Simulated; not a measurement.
# YAlSe3: from a guess to a relaxed structure

The task: take a trial cell of YAlSe3 to zero force and stress.

Method: DFT PBE, scalar-relativistic, plane waves, PAW.

## 1. The system as given

It takes space group Pm-3m (No. 221, cubic). The conventional cell has a = 4.769 Å, b = 4.769 Å, c = 4.769 Å, α = 90.00°, β = 90.00°, γ = 90.00°. Around Y (site symmetry m-3m) lie 6 Se at 2.38 Å. Around Al (site symmetry m-3m) lie 12 Se at 3.37 Å. Se (site symmetry 4/mmm) has 2 Y at 2.38 Å and 4 Al at 3.37 Å as nearest neighbours.

As a file:

```cif
data_structure
_symmetry_space_group_name_H-M 'P 1'
_symmetry_Int_Tables_number 1
_cell_length_a 4.7691
_cell_length_b 4.7691
_cell_length_c 4.7691
_cell_angle_alpha 90.000
_cell_angle_beta 90.000
_cell_angle_gamma 90.000
_cell_volume 108.47
loop_
_atom_site_label
_atom_site_type_symbol
_atom_site_fract_x
_atom_site_fract_y
_atom_site_fract_z
_atom_site_occupancy
Y1 Y 0.50000 0.50000 0.50000 1
Al1 Al 0.00000 0.00000 0.00000 1
Se1 Se 0.50000 0.00000 0.50000 1
Se2 Se 0.00000 0.50000 0.50000 1
Se3 Se 0.50000 0.50000 0.00000 1
```

Recipe of the guess: species swapped into a database cell of ZnFe3C (Pm-3m, No. 221), with Al on the Zn sites, Se on the Fe sites and Y on the C sites. Lengths come from tabulated atomic sizes and are only a guess.

## 2. The guess as it stands, on a coarse mesh

Input file input.yaml:

```yaml
crystal:
  lattice:
    - [4.76914216, 0.0, 0.0]
    - [0.0, 4.76914216, 0.0]
    - [0.0, 0.0, 4.76914216]
  atoms:
    - { symbol: "Y", position: [0.5, 0.5, 0.5] }
    - { symbol: Al, position: [0.0, 0.0, 0.0] }
    - { symbol: Se, position: [0.5, 0.0, 0.5] }
    - { symbol: Se, position: [0.0, 0.5, 0.5] }
    - { symbol: Se, position: [0.5, 0.5, 0.0] }
basis:
  ecutwfc: 420
kpoints:
  mp_grid: { grid: [4, 4, 4] }
hamiltonian:
  xc: pbe
scf:
  occupations: { method: gaussian, width: 0.1 }
  lower_state_search: "off"
output:
  forces: true
  stress: true
  eigenvalues: true
```

Command:

```bash
dft run input.yaml --threads 1 --pin off --max-ram 2048MiB --backend cpu --events-out ev --progress --plain --runs-dir out
```

Log, cut to the lines that bear on the results:

```text
Warning: RAYON_NUM_THREADS=1 ignored (pool sized by the plan → 1); use --threads N
[...]
Pseudopotentials: kind: paw
Pseudopotential: Y, paw, valence charge 11, recommended cutoff 420 eV (normal), Y.paw
Pseudopotential: Al, paw, valence charge 3, recommended cutoff 420 eV (normal), Al.paw
Pseudopotential: Se, paw, valence charge 16, recommended cutoff 420 eV (normal), Se.paw
Functional definition: PBE
[...]
Crystal: 5 atoms, lattice volume = 108.473 Å³
Basis set: ecut = 420 eV, 2103 PW (Γ), exchange–correlation on 64×64×64 points (8 copies of the dense FFT grid, shifted against one another)
Bands: 38, of which v1, the nominal top of the filled ones, is band 31 counted from 1 (30 counted from 0)
Symmetry: 48 space group operations
[...]
SCF converged after 7 iterations
Free energy (F): -20790.871169 eV
[...]
E sigma→0 (E₀):  -20790.853123 eV
Entropy (-TS):   -0.036093 eV (-7.219 meV/atom)
Fermi energy:    9.266975 eV
[...]
--- Forces (eV/Å), atoms counted from 1 ---
  atom   1  Y      0.00000000     0.00000000    -0.00000000
  atom   2  Al    -0.00000000    -0.00000000    -0.00000000
  atom   3  Se     0.00000000    -0.00000000    -0.00000000
  atom   4  Se     0.00000000     0.00000000    -0.00000000
  atom   5  Se     0.00000000    -0.00000000     0.00000000
[...]
--- Stress (GPa, compression-positive) ---
       33.525033       0.000000       0.000000
        0.000000      33.525033       0.000000
        0.000000       0.000000      33.525033
  P = ⅓ Tr σ = 33.5250 GPa (335.250 kbar)
--- Band table (eV; the first three rows and the last of 10) ---
[...]
```

Run time: 3 s. Hardware: 1 thread of Arm Neoverse V1, shared host; peak memory 0.36 GiB.

Read-out: pressure 33.5 GPa, largest force 0.00 eV/Å, gap on this mesh none (metal). A guess like this is first relaxed loosely on the coarse mesh.

(Continued in part 2 of 3.)
